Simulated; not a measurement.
**CH₅GeNO₂: single points with varied inputs**

How do the results and run time of CH₅GeNO₂ respond when the settings are drawn wide?

The runs use an electronic-structure code, Gaussian basis; the settings change from run to run.

## 1. The geometry

The structure was relaxed beforehand with PBE0-D4 in a triple-zeta def2 set.

SMILES `O=C[NH][GeH2][OH]`, 10 atoms, charge 0, spin multiplicity 1.

Atoms are counted from 1 here; the program's logs count them from 0.

Bond lengths: O1–C2 1.207 Å, C2–N3 1.358 Å, C2–H6 1.107 Å, N3–Ge4 1.862 Å, N3–H7 1.008 Å, Ge4–O5 1.769 Å, Ge4–H8 1.540 Å, Ge4–H9 1.521 Å, O5–H10 0.960 Å. Angles: O1–C2–N3 123.9°, O1–C2–H6 122.3°, N3–C2–H6 113.8°, C2–N3–Ge4 121.4°, C2–N3–H7 116.7°, Ge4–N3–H7 121.8°, N3–Ge4–O5 110.8°, N3–Ge4–H8 102.9°, N3–Ge4–H9 111.2°, O5–Ge4–H8 110.5°, O5–Ge4–H9 106.1°, H8–Ge4–H9 115.4°, Ge4–O5–H10 113.1°.

## 2. B2PLYP/ANO-RCC-VTZP

Options: charge -1, multiplicity 2, coordinates scaled by 1.12, density fitting with cc-pVTZ-jkfit.

in.yaml reads:

```yaml
crystal:
  periodic: [false, false, false]
  atoms:
    - {symbol: O, position_ang: [-1.111737, 0.722074, 2.024219]}
    - {symbol: C, position_ang: [0.209436, 0.487872, 1.855677]}
    - {symbol: N, position_ang: [0.808833, -0.122802, 0.598755]}
    - {symbol: Ge, position_ang: [-0.393431, -0.723422, -0.995832]}
    - {symbol: O, position_ang: [-1.043501, 0.844593, -2.017468]}
    - {symbol: H, position_ang: [1.046460, 0.756259, 2.730487]}
    - {symbol: H, position_ang: [1.926032, -0.285528, 0.596603]}
    - {symbol: H, position_ang: [0.685101, -1.665415, -1.956643]}
    - {symbol: H, position_ang: [-1.784991, -1.538282, -0.446267]}
    - {symbol: H, position_ang: [-0.249130, 1.467310, -2.386394]}
basis:
  gaussian: {orbitals: ANO-RCC-VTZP, fitting: {mean_field: cc-pVTZ-jkfit}}
total_charge: -1
magnetization: {spin_polarized: true, initial_magnetization: 1}
hamiltonian: {xc: {name: B2PLYP}}
output: {forces: true}
```

Launch:

```bash
> dft run in.yaml --threads 4 --pin off --events-out ev --progress --plain --max-ram 10444MiB
```

Log, cut to the lines that bear on the results:

```text
Functional definition: B2PLYP
  name "B2PLYP"
  cite "Grimme, J. Chem. Phys. 124, 034108 (2006) doi:10.1063/1.2148954"
  cite "Becke, Phys. Rev. A 38, 3098 (1988) doi:10.1103/PhysRevA.38.3098"
  cite "Lee, Yang & Parr, Phys. Rev. B 37, 785 (1988) doi:10.1103/PhysRevB.37.785"
[...]
673 factors; integrals over basis functions are off by at most 5.1e-1 eV
[...]
mean field -63793.80853304 eV, -2344.3792225926 hartree, gradient 6.6e-6 eV, S^2 0.758376; 4 other end points of the search recorded, 0 dependent functions left out
13 core orbitals not correlated: weight in the atoms' cores, before any rotation towards them, 1.000 or more for the frozen orbitals, at most 0.000 for the correlated occupied ones
reference -63793.80873972 eV, -2344.3792301883 hartree; 21, 20 occupied and 199, 200 virtual orbitals, 673 factors
second order -47.80903020 eV of doubles, -0.00000000 eV of singles
[...]
Total energy: -63806.71717788 eV, -2344.8536065407 hartree
Relativity: scalar
Atom 0 at    -1.111737     0.722074     2.024219 Å, force     6.796006    -1.200338    -0.784881 eV/Å
Atom 1 at     0.209436     0.487872     1.855677 Å, force    -2.086714    -0.405346    -1.300202 eV/Å
Atom 2 at     0.808833    -0.122802     0.598755 Å, force     0.582152     1.027735     3.624972 eV/Å
Atom 3 at    -0.393431    -0.723422    -0.995832 Å, force    -0.118269     0.880888    -0.461312 eV/Å
Atom 4 at    -1.043501     0.844593    -2.017468 Å, force     2.624290     1.530476    -1.055953 eV/Å
Atom 5 at     1.046460     0.756259     2.730487 Å, force    -2.164661    -0.539799    -2.140379 eV/Å
Atom 6 at     1.926032    -0.285528     0.596603 Å, force    -3.278289     0.700448     0.475081 eV/Å
Atom 7 at     0.685101    -1.665415    -1.956643 Å, force    -0.622959     0.155673     0.630193 eV/Å
Atom 8 at    -1.784991    -1.538282    -0.446267 Å, force     0.845842     0.123992    -0.333104 eV/Å
Atom 9 at    -0.249130     1.467310    -2.386394 Å, force    -2.577397    -2.273730     1.345584 eV/Å
Dipole moment:     0.908656     0.096290     0.259483 e Å
```

Run time: 20 s. Hardware: 4 threads of Intel Xeon 6975P-C, shared host; peak memory 1.1 GiB.

Largest force 6.946 eV/Å, ⟨S²⟩ 0.758.

## 3. PBEsol/aug-cc-pVTZ

Options: charge +1, multiplicity 2, restricted open-shell orbitals, coordinates scaled by 1.05, the search for lower states set to full.

in.yaml reads:

```yaml
crystal:
  periodic: [false, false, false]
  atoms:
    - {symbol: O, position_ang: [-1.042253, 0.676945, 1.897706]}
    - {symbol: C, position_ang: [0.196346, 0.457380, 1.739698]}
    - {symbol: N, position_ang: [0.758281, -0.115127, 0.561333]}
    - {symbol: Ge, position_ang: [-0.368842, -0.678208, -0.933593]}
    - {symbol: O, position_ang: [-0.978283, 0.791806, -1.891376]}
    - {symbol: H, position_ang: [0.981056, 0.708993, 2.559832]}
    - {symbol: H, position_ang: [1.805655, -0.267683, 0.559315]}
    - {symbol: H, position_ang: [0.642282, -1.561327, -1.834353]}
    - {symbol: H, position_ang: [-1.673429, -1.442139, -0.418375]}
    - {symbol: H, position_ang: [-0.233559, 1.375603, -2.237245]}
basis:
  gaussian: {orbitals: aug-cc-pVTZ}
total_charge: 1
magnetization: {spin_polarized: false, initial_magnetization: 1}
hamiltonian: {xc: {name: PBEsol}}
scf: {lower_state_search: full}
output: {forces: true}
```

The command is unchanged.

Log, cut to the lines that bear on the results:

```text
Functional definition: PBEsol
  name "PBEsol"
  cite "Perdew et al., Phys. Rev. Lett. 100, 136406 (2008) doi:10.1103/PhysRevLett.100.136406"
  cite "Perdew, Burke & Ernzerhof, Phys. Rev. Lett. 77, 3865 (1996) doi:10.1103/PhysRevLett.77.3865"
  parent pbesol
[...]
1595 factors; their error is unknown
[...]
mean field -63135.29952274 eV, -2320.1794628177 hartree, gradient 3.4e-6 eV, S^2 0.750000; 11 other end points of the search recorded, 0 dependent functions left out
[...]
reference -63135.29958180 eV, -2320.1794649881 hartree; 33, 32 occupied and 325, 326 virtual orbitals, 1595 factors
Total energy: -63135.29958180 eV, -2320.1794649881 hartree
Atom 0 at    -1.042253     0.676945     1.897706 Å, force     2.929654    -0.328288    -0.098965 eV/Å
Atom 1 at     0.196346     0.457380     1.739698 Å, force    -0.472585    -0.748814    -1.974972 eV/Å
Atom 2 at     0.758281    -0.115127     0.561333 Å, force    -0.767913     0.976905     1.815323 eV/Å
Atom 3 at    -0.368842    -0.678208    -0.933593 Å, force    -0.219672    -0.427306    -0.398666 eV/Å
Atom 4 at    -0.978283     0.791806    -1.891376 Å, force     1.274511    -0.308639     0.524996 eV/Å
Atom 5 at     0.981056     0.708993     2.559832 Å, force    -1.039314    -0.225527    -0.685344 eV/Å
Atom 6 at     1.805655    -0.267683     0.559315 Å, force    -1.269121     0.250820     0.167738 eV/Å
Atom 7 at     0.642282    -1.561327    -1.834353 Å, force    -0.475904     0.738226     0.547754 eV/Å
Atom 8 at    -1.673429    -1.442139    -0.418375 Å, force     0.828214     0.696557    -0.233302 eV/Å
Atom 9 at    -0.233559     1.375603    -2.237245 Å, force    -0.787871    -0.623934     0.335437 eV/Å
Dipole moment:     0.925737     0.042522     0.281061 e Å
```

It took 28 s on 4 threads of Intel Xeon 6975P-C, shared host; peak memory 1.9 GiB.

Largest force 2.950 eV/Å.

## 4. wB97/def2-mTZVPP

This run has atoms shaken by 0.15 Å, finite nuclei.

in.yaml reads:

```yaml
crystal:
  periodic: [false, false, false]
  atoms:
    - {symbol: O, position_ang: [-1.091160, 0.801082, 1.470405]}
    - {symbol: C, position_ang: [0.435643, 0.437696, 1.692706]}
    - {symbol: N, position_ang: [0.858195, -0.410469, 0.511941]}
    - {symbol: Ge, position_ang: [-0.318804, -0.793059, -0.811961]}
    - {symbol: O, position_ang: [-1.203888, 0.808327, -1.762072]}
    - {symbol: H, position_ang: [0.909334, 0.675565, 2.175544]}
    - {symbol: H, position_ang: [1.805785, -0.164149, 0.460075]}
    - {symbol: H, position_ang: [0.648610, -1.260111, -1.940509]}
    - {symbol: H, position_ang: [-1.746527, -1.467959, -0.422910]}
    - {symbol: H, position_ang: [-0.048678, 1.342946, -2.150554]}
basis:
  gaussian: {orbitals: def2-mTZVPP, nuclear_model: gaussian}
hamiltonian: {xc: {name: wB97}}
output: {forces: true}
```

Same command.

Log, cut to the lines that bear on the results:

```text
Functional definition: wB97
  name "wB97"
  cite "Chai & Head-Gordon, J. Chem. Phys. 128, 084106 (2008) doi:10.1063/1.2834918"
  cite "Becke, J. Chem. Phys. 107, 8554 (1997) doi:10.1063/1.475007"
[...]
  # The coefficients of nought are those of the uniform gas.
[...]
      + integral(e_c_pw_opposite_spin*poly(b97_u_opposite, 1, cos1, cos2, cos3, cos4))
1273 factors; their error is unknown
492 factors; integrals over basis functions are off by at most 1.9e-5 eV
[...]
mean field -63215.09603364 eV, -2323.1119305050 hartree, gradient 3.3e-5 eV, S^2 0.000000; 0 other end points of the search recorded, 0 dependent functions left out
[...]
reference -63215.09602517 eV, -2323.1119301940 hartree; 33, 33 occupied and 119, 119 virtual orbitals, 1273 factors
Total energy: -63215.09602517 eV, -2323.1119301940 hartree
Atom 0 at    -1.091160     0.801082     1.470405 Å, force     9.749622    -2.123912     2.439578 eV/Å
Atom 1 at     0.435643     0.437696     1.692706 Å, force   -38.280218   -15.549830   -36.617846 eV/Å
Atom 2 at     0.858195    -0.410469     0.511941 Å, force    -1.327997     3.609644     6.460112 eV/Å
Atom 3 at    -0.318804    -0.793059    -0.811961 Å, force    -3.612943     2.346190    -2.518333 eV/Å
Atom 4 at    -1.203888     0.808327    -1.762072 Å, force     7.358578     0.084964    -0.272107 eV/Å
Atom 5 at     0.909334     0.675565     2.175544 Å, force    28.356143    14.516498    29.618742 eV/Å
Atom 6 at     1.805785    -0.164149     0.460075 Å, force     1.878962    -0.548851    -1.140837 eV/Å
Atom 7 at     0.648610    -1.260111    -1.940509 Å, force    -0.444216    -0.313526     0.526179 eV/Å
Atom 8 at    -1.746527    -1.467959    -0.422910 Å, force     1.925545     0.250613    -0.163372 eV/Å
Atom 9 at    -0.048678     1.342946    -2.150554 Å, force    -5.603475    -2.271791     1.667884 eV/Å
Dipole moment:     1.251578    -0.473851     0.124303 e Å
```

Run time: 2.2 s. Hardware: 4 threads of Intel Xeon 6975P-C, shared host.

Largest force 55.209 eV/Å, dipole 6.46 D.

## 5. BLYP/def2-SVP

Set apart from the defaults: charge -1, multiplicity 2, restricted open-shell orbitals, a point charge of 2.00 e beside it, high accuracy, the search for lower states set to full.

in.yaml reads:

```yaml
crystal:
  periodic: [false, false, false]
  atoms:
    - {symbol: O, position_ang: [-0.992622, 0.644709, 1.807339]}
    - {symbol: C, position_ang: [0.186997, 0.435600, 1.656855]}
    - {symbol: N, position_ang: [0.722172, -0.109645, 0.534603]}
    - {symbol: Ge, position_ang: [-0.351278, -0.645912, -0.889136]}
    - {symbol: O, position_ang: [-0.931698, 0.754101, -1.801311]}
    - {symbol: H, position_ang: [0.934339, 0.675231, 2.437935]}
    - {symbol: H, position_ang: [1.719672, -0.254936, 0.532681]}
    - {symbol: H, position_ang: [0.611697, -1.486978, -1.747002]}
    - {symbol: H, position_ang: [-1.593742, -1.373466, -0.398453]}
    - {symbol: H, position_ang: [-0.222437, 1.310098, -2.130709]}
basis:
  gaussian: {orbitals: def2-SVP, point_charges: [{charge: 2.00, position_ang: [5.188, -0.918, -0.371]}]}
total_charge: -1
magnetization: {spin_polarized: false, initial_magnetization: 1}
hamiltonian: {xc: {name: BLYP}}
accuracy: high
scf: {lower_state_search: full}
output: {forces: true}
```

Same command.

Log, cut to the lines that bear on the results:

```text
Functional definition: BLYP
  name "BLYP"
  cite "Becke, Phys. Rev. A 38, 3098 (1988) doi:10.1103/PhysRevA.38.3098"
  cite "Lee, Yang & Parr, Phys. Rev. B 37, 785 (1988) doi:10.1103/PhysRevB.37.785"
[...]
2556 factors; integrals over basis functions are off by at most 1.3e-8 eV
[...]
mean field -63213.16922790 eV, -2323.0411217002 hartree, gradient 2.2e-8 eV, S^2 0.750000; 11 other end points of the search recorded, 0 dependent functions left out
[...]
reference -63213.16928538 eV, -2323.0411238125 hartree; 34, 33 occupied and 79, 80 virtual orbitals, 2556 factors
Total energy: -63213.16928538 eV, -2323.0411238125 hartree
Atom 0 at    -0.992622     0.644709     1.807339 Å, force    -2.228198     0.661353     0.803749 eV/Å
Atom 1 at     0.186997     0.435600     1.656855 Å, force     0.839155    -0.537042    -0.836067 eV/Å
Atom 2 at     0.722172    -0.109645     0.534603 Å, force    -1.761584    -0.059790    -0.076718 eV/Å
Atom 3 at    -0.351278    -0.645912    -0.889136 Å, force     0.232015    -0.054148     0.968662 eV/Å
Atom 4 at    -0.931698     0.754101    -1.801311 Å, force    -1.159500     0.216648    -0.576630 eV/Å
Atom 5 at     0.934339     0.675231     2.437935 Å, force     0.635763     0.142647     0.479120 eV/Å
Atom 6 at     1.719672    -0.254936     0.532681 Å, force     4.723204    -0.691655    -0.719726 eV/Å
Atom 7 at     0.611697    -1.486978    -1.747002 Å, force     0.370741    -0.343824    -0.320221 eV/Å
Atom 8 at    -1.593742    -1.373466    -0.398453 Å, force    -0.252500    -0.198605    -0.062154 eV/Å
Atom 9 at    -0.222437     1.310098    -2.130709 Å, force     0.668664     0.491446    -0.203435 eV/Å
Dipole moment:    -1.314528    -0.019625    -0.782203 e Å
```

Run time: 6 s. Hardware: 4 threads of Intel Xeon 6975P-C, shared host.

Largest force 4.828 eV/Å.

## 6. BLYP/def2-TZVPD

Set apart from the defaults: atoms shaken by 0.03 Å.

in.yaml reads:

```yaml
crystal:
  periodic: [false, false, false]
  atoms:
    - {symbol: O, position_ang: [-0.994520, 0.674006, 1.806340]}
    - {symbol: C, position_ang: [0.202638, 0.454085, 1.705260]}
    - {symbol: N, position_ang: [0.760926, -0.120978, 0.578741]}
    - {symbol: Ge, position_ang: [-0.434883, -0.684840, -0.917908]}
    - {symbol: O, position_ang: [-0.965894, 0.724095, -1.811350]}
    - {symbol: H, position_ang: [0.949797, 0.707900, 2.462419]}
    - {symbol: H, position_ang: [1.719174, -0.209153, 0.503904]}
    - {symbol: H, position_ang: [0.647858, -1.469258, -1.785470]}
    - {symbol: H, position_ang: [-1.569931, -1.325251, -0.410865]}
    - {symbol: H, position_ang: [-0.211522, 1.301214, -2.089545]}
basis:
  gaussian: {orbitals: def2-TZVPD}
hamiltonian: {xc: {name: BLYP}}
output: {forces: true}
```

The command is unchanged.

Log, cut to the lines that bear on the results:

```text
Functional definition: BLYP
  name "BLYP"
  cite "Becke, Phys. Rev. A 38, 3098 (1988) doi:10.1103/PhysRevA.38.3098"
  cite "Lee, Yang & Parr, Phys. Rev. B 37, 785 (1988) doi:10.1103/PhysRevB.37.785"
[...]
1349 factors; their error is unknown
[...]
mean field -63224.47120338 eV, -2323.4564616386 hartree, gradient 1.7e-5 eV, S^2 0.000000; 0 other end points of the search recorded, 0 dependent functions left out
[...]
reference -63224.47161193 eV, -2323.4564766523 hartree; 33, 33 occupied and 220, 220 virtual orbitals, 1349 factors
Total energy: -63224.47161193 eV, -2323.4564766523 hartree
Atom 0 at    -0.994520     0.674006     1.806340 Å, force    -0.389361     0.048630     0.366939 eV/Å
Atom 1 at     0.202638     0.454085     1.705260 Å, force     0.391339    -0.343181    -1.257667 eV/Å
Atom 2 at     0.760926    -0.120978     0.578741 Å, force    -3.650255     0.012059    -0.450682 eV/Å
Atom 3 at    -0.434883    -0.684840    -0.917908 Å, force     4.288430     0.630119     0.169184 eV/Å
Atom 4 at    -0.965894     0.724095    -1.811350 Å, force     0.131963     1.510778    -0.875602 eV/Å
Atom 5 at     0.949797     0.707900     2.462419 Å, force     0.242011     0.177303     0.557639 eV/Å
Atom 6 at     1.719174    -0.209153     0.503904 Å, force     2.613037    -0.261096    -0.006926 eV/Å
Atom 7 at     0.647858    -1.469258    -1.785470 Å, force    -0.550534     0.119512     0.318698 eV/Å
Atom 8 at    -1.569931    -1.325251    -0.410865 Å, force    -2.442647    -1.476567     1.019130 eV/Å
Atom 9 at    -0.211522     1.301214    -2.089545 Å, force    -0.633984    -0.417557     0.159288 eV/Å
Dipole moment:     0.735119    -0.283149    -0.326756 e Å
```

Run time: 1.9 s. Hardware: 4 threads of Intel Xeon 6975P-C, shared host.

Largest force 4.338 eV/Å, dipole 4.10 D.

[end of part 1 of 2]
